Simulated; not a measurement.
**Ge2N (quartet): trial inputs and their diagnosis**

1 input is run for Ge2N (quartet) as typed; the log has to tell whether the result can be used and what must change.

Computed with an electronic-structure code, Gaussian basis. Level: the settings change from run to run.

32 further runs of the same task are left out: 20 that didn't finish, 12 set aside as unsound or not needed.

## 1. The system

The geometry is a PBE0/def2-TZVP stationary point (not a proven minimum). No spin-orbit coupling is included. The filled d shell of Ge may be among the frozen orbitals whatever the setting's name suggests; the logs give the count.

3 atoms, charge 0, spin multiplicity 4.

Atoms are counted from 1 here; the program's logs count them from 0.

Bond lengths: Ge1–Ge2 2.360 Å, Ge2–N3 1.765 Å. Angles: Ge1–Ge2–N3 180.0°.

## 2. Input 1

Contents of in.yaml:

```yaml
crystal:
  periodic: [false, false, false]
  atoms:
    - {symbol: Ge, position_ang: [0.050000, 0.050000, 0.101500]}
    - {symbol: Ge, position_ang: [0.000000, 0.000000, -0.198500]}
    - {symbol: N, position_ang: [0.000000, 0.000000, -1.963400]}
basis:
  gaussian: {orbitals: cc-pVDZ}
magnetization: {spin_polarized: true, initial_magnetization: 3}
correlation: {method: bccd_t, electrons: outside_noble_gas, diis_vectors: 4}
scf: {omitted_lower_state_checks: [cluster_reference]}
```

On the command line:

```console
dft run in.yaml --threads 1 --pin off --events-out ev --progress --plain --max-ram 2393MiB
```

Log:

```text
Functional definition: HF
  name "HF"
  cite "Fock, Z. Phys. 61, 126 (1930) doi:10.1007/BF01340294"
  parent pbe
  exchange = exact_x
  correlation = 0
these checks for a lower state are left out or cut short: cluster_reference
808 factors; integrals over basis functions are off by at most 2.6e-4 eV
mean field evaluation 1: about -106663.2630 eV, gradient 1.9e2 eV
mean field evaluation 2: about -106663.8427 eV, gradient 1.9e2 eV
mean field evaluation 4: about -106667.7933 eV, gradient 1.3e2 eV
mean field evaluation 8: about -106757.2711 eV, gradient 3.1e0 eV
mean field evaluation 16: about -106757.5468 eV, gradient 1.3e-5 eV
mean field evaluation 32: about -106757.5426 eV, gradient 5.5e-2 eV
mean field evaluation 64: about -106757.5423 eV, gradient 5.4e-2 eV
mean field evaluation 96: about -106746.1773 eV, gradient 2.0e1 eV
mean field evaluation 128: about -106756.6111 eV, gradient 3.1e0 eV
a density is far from that of the atoms, so the factors are made again for it
981 factors; integrals over basis functions are off by at most 1.7e-5 eV
mean field evaluation 160: about -106757.5483 eV, gradient 1.1e-4 eV
mean field evaluation 192: about -106757.5437 eV, gradient 1.5e-4 eV
mean field evaluation 224: about -106757.5480 eV, gradient 4.6e-3 eV
mean field evaluation 256: about -106730.4361 eV, gradient 6.9e1 eV
mean field evaluation 288: about -106667.1603 eV, gradient 1.3e2 eV
mean field -106757.54826488 eV, -3923.2675358691 hartree, gradient 2.2e-9 eV, S^2 3.794509; 8 other end points of the search recorded, 0 dependent functions left out
29 core orbitals not correlated, not the lowest: weight in the atoms' cores, before any rotation towards them, 0.174 or more for the frozen orbitals, at most 0.120 for the correlated occupied ones
reference -106757.54826488 eV, -3923.2675358691 hartree; 8, 5 occupied and 31, 34 virtual orbitals, 981 factors
second order -3.07173626 eV of doubles, -0.00000000 eV of singles
cycle   1  -3.41338519 eV  change   -3.4e-1 eV  update   3.7e-2
cycle   2  -3.50930724 eV  change   -9.6e-2 eV  update   1.3e-2
cycle   3  -3.52063084 eV  change   -1.1e-2 eV  update   5.6e-3
cycle   4  -3.51795990 eV  change    2.7e-3 eV  update   2.0e-3
cycle   5  -3.51775531 eV  change    2.0e-4 eV  update   6.0e-4
cycle   6  -3.51779366 eV  change   -3.8e-5 eV  update   2.4e-4
cycle   7  -3.51782094 eV  change   -2.7e-5 eV  update   1.0e-4
cycle   8  -3.51784861 eV  change   -2.8e-5 eV  update   4.3e-5
cycle   9  -3.51786143 eV  change   -1.3e-5 eV  update   1.9e-5
cycle  10  -3.51786134 eV  change    9.3e-8 eV  update   8.6e-6
perturbative correction -0.04749036 eV, -0.0017452385 hartree
Total energy: -106761.11361658 eV, -3923.3985601274 hartree
Checks for a lower state left out: cluster_reference
```

Run time: 39 s. Hardware: 1 thread of Arm Neoverse V2, shared host.

What is wrong: The run converged, which proves nothing about the input. One atom lies on top of another. The shortest distance is 0.31 Å, against 1.76 Å in the geometry of step 1. Its energy belongs to another geometry. Fix: restore its position.

## 3. Summary

| input | level | ended | cause | time |
| --- | --- | --- | --- | --- |
| 1 | BCCD(T) on UHF/cc-pVDZ | converged | one atom lies on top of another | 39 s |

1 converged. The input that converges on a wrong geometry or spin is the dangerous one: no error points at it, so geometry and ⟨S²⟩ have to be checked.
